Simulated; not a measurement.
# C3H9Cl2NOZr: single points with varied inputs

How do the results and run time of C3H9Cl2NOZr respond when the settings are drawn wide?

The runs use an electronic-structure code, Gaussian basis; the settings change from run to run.

### 1 The geometry

The geometry comes from an earlier relaxation with PBE0-D4 in a triple-zeta def2 set; it is a stationary point, not always the lowest conformer. Zr takes a core potential in def2 sets; no spin-orbit term is included.

SMILES `CC[N](C)[Zr]([OH])([Cl])[Cl]`, 17 atoms, charge 0, spin multiplicity 1.

Atoms are counted from 1 here; the program's logs count them from 0.

Bond lengths: C1–C2 1.521 Å, C1–H9 1.092 Å, C1–H10 1.092 Å, C1–H11 1.092 Å, C2–N3 1.448 Å, C2–H12 1.100 Å, C2–H13 1.094 Å, N3–C4 1.448 Å, N3–Zr5 1.989 Å, C4–H14 1.099 Å, C4–H15 1.095 Å, C4–H16 1.097 Å, Zr5–O6 1.902 Å, Zr5–Cl7 2.374 Å, Zr5–Cl8 2.374 Å, O6–H17 0.954 Å. Angles: C2–C1–H9 111.9°, C2–C1–H10 110.1°, C2–C1–H11 110.7°, H9–C1–H10 107.5°, H9–C1–H11 108.2°, H10–C1–H11 108.4°, C1–C2–N3 113.9°, C1–C2–H12 109.6°, C1–C2–H13 109.3°, N3–C2–H12 109.1°, N3–C2–H13 108.0°, H12–C2–H13 106.6°, C2–N3–C4 115.5°, C2–N3–Zr5 131.7°, C4–N3–Zr5 112.8°, N3–C4–H14 110.8°, N3–C4–H15 112.5°, N3–C4–H16 111.2° and more.

### 2 wB97X-V/def2-mTZVPP

This run has atoms shaken by 0.15 Å, relativity set to scalar.

File in.yaml:

```yaml
crystal:
  periodic: [false, false, false]
  atoms:
    - {symbol: C, position_ang: [1.655293, 0.176005, -1.064984]}
    - {symbol: C, position_ang: [1.082535, -0.317246, 0.230193]}
    - {symbol: N, position_ang: [0.159574, -0.314665, 0.015425]}
    - {symbol: C, position_ang: [-0.586282, -1.710535, -0.139399]}
    - {symbol: Zr, position_ang: [-1.864799, 0.493772, 0.830400]}
    - {symbol: O, position_ang: [-0.951457, 2.495859, 1.695384]}
    - {symbol: Cl, position_ang: [-3.270898, 1.327062, -0.891627]}
    - {symbol: Cl, position_ang: [-2.501619, -0.533981, 2.416157]}
    - {symbol: H, position_ang: [1.349985, -0.626769, -1.647350]}
    - {symbol: H, position_ang: [2.930775, 0.291671, -0.880028]}
    - {symbol: H, position_ang: [1.249932, 0.753002, -1.920132]}
    - {symbol: H, position_ang: [1.806445, -0.812914, 0.601489]}
    - {symbol: H, position_ang: [1.529293, 0.781844, 0.956209]}
    - {symbol: H, position_ang: [-1.670862, -1.456289, -0.110537]}
    - {symbol: H, position_ang: [-0.384527, -1.400361, -1.462963]}
    - {symbol: H, position_ang: [-0.065599, -2.228313, 0.454196]}
    - {symbol: H, position_ang: [-0.635397, 3.227465, 2.189373]}
basis:
  gaussian: {orbitals: def2-mTZVPP}
hamiltonian: {xc: {name: wB97X-V}, pseudopotentials: {relativity: scalar}}
output: {forces: true}
```

Run with:

```sh
> dft run in.yaml --threads 4 --pin off --events-out ev --progress --plain --max-ram 46080MiB --backend cpu
```

Output:

```text
Functional definition: wB97X-V
  name "wB97X-V"
  cite "Mardirossian & Head-Gordon, Phys. Chem. Chem. Phys. 16, 9904 (2014) doi:10.1039/C3CP54374A"
  cite "Becke, J. Chem. Phys. 107, 8554 (1997) doi:10.1063/1.475007"
  cite "Vydrov & Van Voorhis, J. Chem. Phys. 133, 244103 (2010) doi:10.1063/1.3521275"
  parameter omega = 0.3/bohr
  parameter cx = 0.167
  parameter cx1 = 0.603
  parameter cx2 = 1.194
  parameter css0 = 0.556
  parameter css1 = -0.257
  parameter cos0 = 1.219
  parameter cos1 = -1.850
  parameter b = 6.0
  parameter c = 0.01
  exchange = spin_sum(e_x_unif_sr(omega)*poly(b97_u_x, 1 - cx, cx1, cx2)) + cx*exact_x_sr(omega) + exact_x_lr(omega)
  correlation = spin_sum(e_c_pw_same_spin*poly(b97_u_same, css0, css1))
      + integral(e_c_pw_opposite_spin*poly(b97_u_opposite, cos0, cos1)) + vv10(b, c)
2258 factors; integrals over basis functions are off by at most 1.4e-3 eV
571 factors; integrals over basis functions are off by at most 9.0e-6 eV
mean field evaluation 1: about -33151.4747 eV, gradient 1.0e2 eV
mean field evaluation 2: about -33009.6055 eV, gradient 2.8e2 eV
mean field evaluation 4: about -33171.6820 eV, gradient 1.8e1 eV
mean field evaluation 8: about -33172.3561 eV, gradient 1.2e0 eV
mean field evaluation 16: about -33172.6012 eV, gradient 2.0e-2 eV
mean field -33172.60122766 eV, -1219.0706099197 hartree, gradient 6.3e-5 eV, S^2 0.000000; 0 other end points of the search recorded, 0 dependent functions left out
the calculation of the forces begins
reference -33172.60122376 eV, -1219.0706097764 hartree; 44, 44 occupied and 193, 193 virtual orbitals, 2258 factors
Total energy: -33172.60122376 eV, -1219.0706097764 hartree
Relativity: scalar
Atom 0 at     1.655293     0.176005    -1.064984 Å, force     8.243716     1.164825    -2.583549 eV/Å
Atom 1 at     1.082535    -0.317246     0.230193 Å, force    65.497285    11.594261    12.624346 eV/Å
Atom 2 at     0.159574    -0.314665     0.015425 Å, force   -77.597398    -2.630302    -9.611949 eV/Å
Atom 3 at    -0.586282    -1.710535    -0.139399 Å, force    -2.761131     9.023790   -10.030715 eV/Å
Atom 4 at    -1.864799     0.493772     0.830400 Å, force     8.623838     9.868569    -7.880021 eV/Å
Atom 5 at    -0.951457     2.495859     1.695384 Å, force    -1.955762    -4.402348    -2.288763 eV/Å
Atom 6 at    -3.270898     1.327062    -0.891627 Å, force    -0.320902    -0.411428    -0.096227 eV/Å
Atom 7 at    -2.501619    -0.533981     2.416157 Å, force    -3.966822    -6.032741     8.989663 eV/Å
Atom 8 at     1.349985    -0.626769    -1.647350 Å, force     1.091244    -3.319638    -1.506425 eV/Å
Atom 9 at     2.930775     0.291671    -0.880028 Å, force    -3.263822    -0.381240    -1.482163 eV/Å
Atom 10 at     1.249932     0.753002    -1.920132 Å, force    -0.262132     2.198798     1.888846 eV/Å
Atom 11 at     1.806445    -0.812914     0.601489 Å, force     4.555396    -5.586397     3.082746 eV/Å
Atom 12 at     1.529293     0.781844     0.956209 Å, force    -0.617471    -1.391084    -0.221997 eV/Å
Atom 13 at    -1.670862    -1.456289    -0.110537 Å, force    -0.077917    -1.396937     0.278238 eV/Å
Atom 14 at    -0.384527    -1.400361    -1.462963 Å, force    -0.774028    -3.302373     3.819701 eV/Å
Atom 15 at    -0.065599    -2.228313     0.454196 Å, force     3.325552    -5.636038     4.310429 eV/Å
Atom 16 at    -0.635397     3.227465     2.189373 Å, force     0.260355     0.640282     0.707841 eV/Å
Dipole moment:    -0.163378    -1.014522     0.195272 e Å
```

Wall time 23 s (4 threads of AMD EPYC 7R13, shared host); peak memory 1.3 GiB.

Largest force 78.235 eV/Å, dipole 5.02 D.

### 3 B3LYP5/def2-mTZVPP

This run has high accuracy.

File in.yaml:

```yaml
crystal:
  periodic: [false, false, false]
  atoms:
    - {symbol: C, position_ang: [1.816751, 0.085504, -1.252253]}
    - {symbol: C, position_ang: [1.262677, -0.102002, 0.151269]}
    - {symbol: N, position_ang: [-0.170615, -0.301900, 0.194103]}
    - {symbol: C, position_ang: [-0.642626, -1.555938, -0.355028]}
    - {symbol: Zr, position_ang: [-1.642959, 0.827806, 0.910349]}
    - {symbol: O, position_ang: [-0.823221, 2.406173, 1.585651]}
    - {symbol: Cl, position_ang: [-3.137567, 1.269818, -0.879836]}
    - {symbol: Cl, position_ang: [-2.744624, -0.420621, 2.602700]}
    - {symbol: H, position_ang: [1.654073, -0.796323, -1.874910]}
    - {symbol: H, position_ang: [2.893492, 0.265059, -1.210491]}
    - {symbol: H, position_ang: [1.344370, 0.939777, -1.742120]}
    - {symbol: H, position_ang: [1.759381, -0.956785, 0.633188]}
    - {symbol: H, position_ang: [1.499806, 0.778635, 0.754691]}
    - {symbol: H, position_ang: [-1.728751, -1.654839, -0.222537]}
    - {symbol: H, position_ang: [-0.451562, -1.640296, -1.430273]}
    - {symbol: H, position_ang: [-0.182720, -2.411211, 0.156130]}
    - {symbol: H, position_ang: [-0.705894, 3.267141, 1.979367]}
basis:
  gaussian: {orbitals: def2-mTZVPP}
hamiltonian: {xc: {name: B3LYP5}}
accuracy: high
output: {forces: true}
```

Same command.

Output:

```text
Functional definition: B3LYP5
  name "B3LYP5"
  cite "Stephens, Devlin, Chabalowski & Frisch, J. Phys. Chem. 98, 11623 (1994) doi:10.1021/j100096a001"
  cite "Becke, Phys. Rev. A 38, 3098 (1988) doi:10.1103/PhysRevA.38.3098"
  cite "Lee, Yang & Parr, Phys. Rev. B 37, 785 (1988) doi:10.1103/PhysRevB.37.785"
  cite "Vosko, Wilk & Nusair, Can. J. Phys. 58, 1200 (1980) doi:10.1139/p80-159"
  parameter a0 = 0.2
  parameter ax = 0.72
  parameter ac = 0.81
  exchange = (1 - a0 - ax)*slater_x + ax*b88_x + a0*exact_x
  correlation = (1 - ac)*vwn5_c + ac*lyp_c
5042 factors; integrals over basis functions are off by at most 7.4e-8 eV
mean field evaluation 1: about -33103.3355 eV, gradient 1.0e2 eV
mean field evaluation 2: about -32985.8093 eV, gradient 2.5e2 eV
mean field evaluation 4: about -33122.3416 eV, gradient 1.7e1 eV
mean field evaluation 8: about -33123.3403 eV, gradient 1.8e0 eV
mean field evaluation 16: about -33123.3483 eV, gradient 3.0e-4 eV
mean field -33123.34825558 eV, -1217.2605965809 hartree, gradient 5.7e-8 eV, S^2 0.000000; 0 other end points of the search recorded, 0 dependent functions left out
the calculation of the forces begins
reference -33123.34831510 eV, -1217.2605987681 hartree; 44, 44 occupied and 193, 193 virtual orbitals, 5042 factors
Total energy: -33123.34831510 eV, -1217.2605987681 hartree
Atom 0 at     1.816751     0.085504    -1.252253 Å, force     0.131793     0.032701    -0.223066 eV/Å
Atom 1 at     1.262677    -0.102002     0.151269 Å, force     0.264682     0.034749     0.222657 eV/Å
Atom 2 at    -0.170615    -0.301900     0.194103 Å, force     0.128175    -0.072954    -0.034748 eV/Å
Atom 3 at    -0.642626    -1.555938    -0.355028 Å, force    -0.146216    -0.369213    -0.155946 eV/Å
Atom 4 at    -1.642959     0.827806     0.910349 Å, force    -0.255836    -0.075471    -0.009544 eV/Å
Atom 5 at    -0.823221     2.406173     1.585651 Å, force     0.398580     0.449364     0.181139 eV/Å
Atom 6 at    -3.137567     1.269818    -0.879836 Å, force    -0.353956     0.118376    -0.403276 eV/Å
Atom 7 at    -2.744624    -0.420621     2.602700 Å, force    -0.257917    -0.272845     0.398086 eV/Å
Atom 8 at     1.654073    -0.796323    -1.874910 Å, force     0.011041    -0.004922    -0.023283 eV/Å
Atom 9 at     2.893492     0.265059    -1.210491 Å, force     0.030549     0.007584    -0.010955 eV/Å
Atom 10 at     1.344370     0.939777    -1.742120 Å, force     0.001081     0.019919    -0.023080 eV/Å
Atom 11 at     1.759381    -0.956785     0.633188 Å, force     0.017296    -0.004428     0.009907 eV/Å
Atom 12 at     1.499806     0.778635     0.754691 Å, force     0.015207    -0.000017     0.001747 eV/Å
Atom 13 at    -1.728751    -1.654839    -0.222537 Å, force     0.032977    -0.020371    -0.013988 eV/Å
Atom 14 at    -0.451562    -1.640296    -1.430273 Å, force    -0.001692    -0.016825    -0.010832 eV/Å
Atom 15 at    -0.182720    -2.411211     0.156130 Å, force     0.008286    -0.023656     0.001294 eV/Å
Atom 16 at    -0.705894     3.267141     1.979367 Å, force    -0.024049     0.198009     0.093887 eV/Å
Dipole moment:     0.793583     0.127268    -0.043880 e Å
```

It took 29 s on 4 threads of AMD EPYC 7R13, shared host; peak memory 2.1 GiB.

Largest force 0.627 eV/Å, dipole 3.87 D.

### 4 r2SCANh/ANO-RCC-VTZP

Set apart from the defaults: D3(BJ) with three-body dispersion, high accuracy.

in.yaml: that of step 3 with these lines changed.

```diff
@@ -21,5 +21,4 @@
 basis:
-  gaussian: {orbitals: def2-mTZVPP}
-hamiltonian: {xc: {name: B3LYP5}}
+  gaussian: {orbitals: ANO-RCC-VTZP}
+hamiltonian: {xc: {name: r2SCANh}, dispersion: d3bjatm}
 accuracy: high
-output: {forces: true}
```

Run with:

```sh
> dft run in.yaml --threads 4 --pin off --events-out ev --progress --plain --max-ram 46080MiB --backend cuda --devices 0, --max-vram 37GiB
```

Output:

```text
Functional definition: r2SCANh
  name "r2SCANh"
  cite "Bursch, Neugebauer, Ehlert & Grimme, J. Chem. Phys. 156, 134105 (2022) doi:10.1063/5.0086040"
  cite "Furness, Kaplan, Ning, Perdew & Sun, J. Phys. Chem. Lett. 11, 8208 (2020) doi:10.1021/acs.jpclett.0c02405"
  cite "Furness, Kaplan, Ning, Perdew & Sun, J. Phys. Chem. Lett. 11, 9248 (2020) doi:10.1021/acs.jpclett.0c03077"
  parent r2scan
  parameter a = 0.1
  parameter k0 = 0.174
  parameter k1 = 0.065
  parameter a1 = 4.9479
  exchange = (1 - a)*r2scan_x(k0 = k0, k1 = k1, a1 = a1) + a*exact_x
  correlation = r2scan_c
7837 factors; integrals over basis functions are off by at most 4.6e-9 eV
mean field evaluation 1: about -129823.1448 eV, gradient 9.8e1 eV
mean field evaluation 2: about -129696.3090 eV, gradient 2.6e2 eV
mean field evaluation 4: about -129841.3076 eV, gradient 2.1e1 eV
mean field evaluation 8: about -129842.3719 eV, gradient 8.8e-1 eV
mean field evaluation 16: about -129842.4804 eV, gradient 7.2e-4 eV
mean field -129842.48036832 eV, -4771.6231431415 hartree, gradient 9.4e-8 eV, S^2 0.000000; 0 other end points of the search recorded, 0 dependent functions left out
reference -129842.48037094 eV, -4771.6231432377 hartree; 58, 58 occupied and 354, 354 virtual orbitals, 7837 factors
Total energy: -129842.64803096 eV, -4771.6293046299 hartree
Relativity: scalar
```

Run time: 1.8 min. Hardware: 1 × H100 (card shared with other runs) with 4 threads of AMD EPYC 7R13, shared host; peak host memory 2.7 GiB.

### 5 SPW92/x2c-TZVPPall

This run has atoms shaken by 0.15 Å, finite nuclei.

File in.yaml:

```yaml
crystal:
  periodic: [false, false, false]
  atoms:
    - {symbol: C, position_ang: [1.757820, 0.031087, -1.174151]}
    - {symbol: C, position_ang: [1.129992, -0.467930, 0.044600]}
    - {symbol: N, position_ang: [-0.145441, -0.416125, 0.141165]}
    - {symbol: C, position_ang: [-0.672987, -1.611148, -0.580271]}
    - {symbol: Zr, position_ang: [-1.568991, 0.704408, 1.017414]}
    - {symbol: O, position_ang: [-0.666215, 2.442620, 1.626736]}
    - {symbol: Cl, position_ang: [-3.248641, 1.422643, -0.859595]}
    - {symbol: Cl, position_ang: [-2.750223, -0.548325, 2.599202]}
    - {symbol: H, position_ang: [1.772934, -0.781678, -1.670671]}
    - {symbol: H, position_ang: [2.619211, 0.260995, -1.357382]}
    - {symbol: H, position_ang: [1.423497, 0.705489, -1.722468]}
    - {symbol: H, position_ang: [1.783632, -1.008973, 0.448645]}
    - {symbol: H, position_ang: [1.207979, 0.650819, 0.737520]}
    - {symbol: H, position_ang: [-1.754638, -1.434048, -0.212684]}
    - {symbol: H, position_ang: [-0.416777, -1.659676, -1.428872]}
    - {symbol: H, position_ang: [-0.209547, -2.260520, 0.432228]}
    - {symbol: H, position_ang: [-0.477013, 3.295091, 2.084077]}
basis:
  gaussian: {orbitals: x2c-TZVPPall, nuclear_model: gaussian}
hamiltonian: {xc: {name: SPW92}}
output: {forces: true}
```

Launched as before.

Output:

```text
Functional definition: SPW92
  name "SPW92"
  cite "Dirac, Proc. Camb. Phil. Soc. 26, 376 (1930) doi:10.1017/S0305004100016108"
  cite "Slater, Phys. Rev. 81, 385 (1951) doi:10.1103/PhysRev.81.385"
  cite "Perdew & Wang, Phys. Rev. B 45, 13244 (1992) doi:10.1103/PhysRevB.45.13244"
  exchange = slater_x
  correlation = pw_c
2510 factors; their error is unknown
mean field evaluation 1: about -129546.7811 eV, gradient 1.3e2 eV
mean field evaluation 2: about -129058.6798 eV, gradient 4.3e2 eV
mean field evaluation 4: about -129567.2761 eV, gradient 8.0e1 eV
mean field evaluation 8: about -129580.8465 eV, gradient 2.3e0 eV
mean field evaluation 16: about -129580.8186 eV, gradient 1.6e-2 eV
mean field -129580.81856654 eV, -4762.0072492867 hartree, gradient 2.3e-5 eV, S^2 0.000000; 0 other end points of the search recorded, 0 dependent functions left out
the calculation of the forces begins
reference -129580.81864181 eV, -4762.0072520529 hartree; 58, 58 occupied and 386, 386 virtual orbitals, 2510 factors
Total energy: -129580.81864181 eV, -4762.0072520529 hartree
Relativity: scalar
Atom 0 at     1.757820     0.031087    -1.174151 Å, force    -5.618614    -3.963623     5.957612 eV/Å
Atom 1 at     1.129992    -0.467930     0.044600 Å, force     2.264454    13.053537     0.536748 eV/Å
Atom 2 at    -0.145441    -0.416125     0.141165 Å, force    -6.492898    -1.307515    -1.179490 eV/Å
Atom 3 at    -0.672987    -1.611148    -0.580271 Å, force    -4.763573     0.884135    18.481911 eV/Å
Atom 4 at    -1.568991     0.704408     1.017414 Å, force     0.456779     3.373555    -1.416219 eV/Å
Atom 5 at    -0.666215     2.442620     1.626736 Å, force    -0.977367    -1.934869    -0.366028 eV/Å
Atom 6 at    -3.248641     1.422643    -0.859595 Å, force     1.472893    -0.773612     1.641237 eV/Å
Atom 7 at    -2.750223    -0.548325     2.599202 Å, force     0.161945    -0.076275    -0.073106 eV/Å
Atom 8 at     1.772934    -0.781678    -1.670671 Å, force    -0.339401    -6.129205    -4.920012 eV/Å
Atom 9 at     2.619211     0.260995    -1.357382 Å, force    10.941136     2.469288     0.338712 eV/Å
Atom 10 at     1.423497     0.705489    -1.722468 Å, force    -4.972148     6.267844    -4.511557 eV/Å
Atom 11 at     1.783632    -1.008973     0.448645 Å, force     4.549521    -5.969031     4.185542 eV/Å
Atom 12 at     1.207979     0.650819     0.737520 Å, force     1.254052    -2.160963    -0.581023 eV/Å
Atom 13 at    -1.754638    -1.434048    -0.212684 Å, force     0.382191    -1.516109    -1.700994 eV/Å
Atom 14 at    -0.416777    -1.659676    -1.428872 Å, force     3.367595    -1.174321   -12.229479 eV/Å
Atom 15 at    -0.209547    -2.260520     0.432228 Å, force    -1.392006    -0.184139    -3.769916 eV/Å
Atom 16 at    -0.477013     3.295091     2.084077 Å, force    -0.294560    -0.858697    -0.393938 eV/Å
Dipole moment:     0.890279    -0.164578     0.084914 e Å
```

Wall time 6 s (1 × H100 (card shared with other runs) with 4 threads of AMD EPYC 7R13, shared host).

Largest force 19.106 eV/Å, dipole 4.37 D.

### 6 PBE/def2-TZVP

Options: D3(BJ) with three-body dispersion, high accuracy.

File in.yaml:

```yaml
crystal:
  periodic: [false, false, false]
  atoms:
    - {symbol: C, position_ang: [1.816751, 0.085504, -1.252253]}
    - {symbol: C, position_ang: [1.262677, -0.102002, 0.151269]}
    - {symbol: N, position_ang: [-0.170615, -0.301900, 0.194103]}
    - {symbol: C, position_ang: [-0.642626, -1.555938, -0.355028]}
    - {symbol: Zr, position_ang: [-1.642959, 0.827806, 0.910349]}
    - {symbol: O, position_ang: [-0.823221, 2.406173, 1.585651]}
    - {symbol: Cl, position_ang: [-3.137567, 1.269818, -0.879836]}
    - {symbol: Cl, position_ang: [-2.744624, -0.420621, 2.602700]}
    - {symbol: H, position_ang: [1.654073, -0.796323, -1.874910]}
    - {symbol: H, position_ang: [2.893492, 0.265059, -1.210491]}
    - {symbol: H, position_ang: [1.344370, 0.939777, -1.742120]}
    - {symbol: H, position_ang: [1.759381, -0.956785, 0.633188]}
    - {symbol: H, position_ang: [1.499806, 0.778635, 0.754691]}
    - {symbol: H, position_ang: [-1.728751, -1.654839, -0.222537]}
    - {symbol: H, position_ang: [-0.451562, -1.640296, -1.430273]}
    - {symbol: H, position_ang: [-0.182720, -2.411211, 0.156130]}
    - {symbol: H, position_ang: [-0.705894, 3.267141, 1.979367]}
basis:
  gaussian: {orbitals: def2-TZVP}
hamiltonian: {xc: {name: PBE}, dispersion: d3bjatm}
accuracy: high
output: {forces: true}
```

The command is unchanged.

Output:

```text
Functional definition: PBE
  name "PBE"
  cite "Perdew, Burke & Ernzerhof, Phys. Rev. Lett. 77, 3865 (1996) doi:10.1103/PhysRevLett.77.3865"
  parent pbe
  parameter kappa = 0.804
  parameter beta = 0.06672455060314922
  exchange = pbe_x(kappa = kappa, mu = beta*pi^2/3)
  correlation = pbe_c(beta = beta)
5930 factors; integrals over basis functions are off by at most 1.2e-7 eV
mean field evaluation 1: about -33086.7893 eV, gradient 1.1e2 eV
mean field evaluation 2: about -32818.5261 eV, gradient 3.4e2 eV
mean field evaluation 4: about -33107.7375 eV, gradient 4.9e1 eV
mean field evaluation 8: about -33113.2185 eV, gradient 1.3e0 eV
mean field evaluation 16: about -33113.2202 eV, gradient 9.1e-4 eV
mean field evaluation 32: about -33113.2202 eV, gradient 5.4e-8 eV
mean field -33113.22022311 eV, -1216.8883982524 hartree, gradient 5.4e-8 eV, S^2 0.000000; 0 other end points of the search recorded, 0 dependent functions left out
the calculation of the forces begins
reference -33113.22023094 eV, -1216.8883985402 hartree; 44, 44 occupied and 279, 279 virtual orbitals, 5930 factors
Total energy: -33113.71317422 eV, -1216.9065138716 hartree
Atom 0 at     1.816751     0.085504    -1.252253 Å, force     0.026601     0.000397    -0.018132 eV/Å
Atom 1 at     1.262677    -0.102002     0.151269 Å, force     0.072396     0.031771    -0.018731 eV/Å
Atom 2 at    -0.170615    -0.301900     0.194103 Å, force     0.101293    -0.017687    -0.000439 eV/Å
Atom 3 at    -0.642626    -1.555938    -0.355028 Å, force    -0.056319    -0.063724    -0.030471 eV/Å
Atom 4 at    -1.642959     0.827806     0.910349 Å, force    -0.373655    -0.034875     0.021603 eV/Å
Atom 5 at    -0.823221     2.406173     1.585651 Å, force     0.148262    -0.128401    -0.071809 eV/Å
Atom 6 at    -3.137567     1.269818    -0.879836 Å, force    -0.110378     0.028806    -0.141873 eV/Å
Atom 7 at    -2.744624    -0.420621     2.602700 Å, force    -0.077926    -0.103911     0.126437 eV/Å
Atom 8 at     1.654073    -0.796323    -1.874910 Å, force    -0.031083    -0.190611    -0.141324 eV/Å
Atom 9 at     2.893492     0.265059    -1.210491 Å, force     0.234671     0.038127    -0.001372 eV/Å
Atom 10 at     1.344370     0.939777    -1.742120 Å, force    -0.101430     0.186166    -0.108516 eV/Å
Atom 11 at     1.759381    -0.956785     0.633188 Å, force     0.119919    -0.202137     0.116842 eV/Å
Atom 12 at     1.499806     0.778635     0.754691 Å, force     0.050362     0.197713     0.143661 eV/Å
Atom 13 at    -1.728751    -1.654839    -0.222537 Å, force    -0.221246    -0.022825     0.025418 eV/Å
Atom 14 at    -0.451562    -1.640296    -1.430273 Å, force     0.044120    -0.027541    -0.251230 eV/Å
Atom 15 at    -0.182720    -2.411211     0.156130 Å, force     0.108364    -0.203440     0.115577 eV/Å
Atom 16 at    -0.705894     3.267141     1.979367 Å, force     0.066050     0.512171     0.234361 eV/Å
Dipole moment:     0.758379     0.152429    -0.032303 e Å
```

Run time: 9.5 s. Hardware: 1 × H100 (card shared with other runs) with 4 threads of AMD EPYC 7R13, shared host; peak host memory 1.5 GiB.

Largest force 0.567 eV/Å, dipole 3.72 D.

(Part 1 of 2 ends here.)
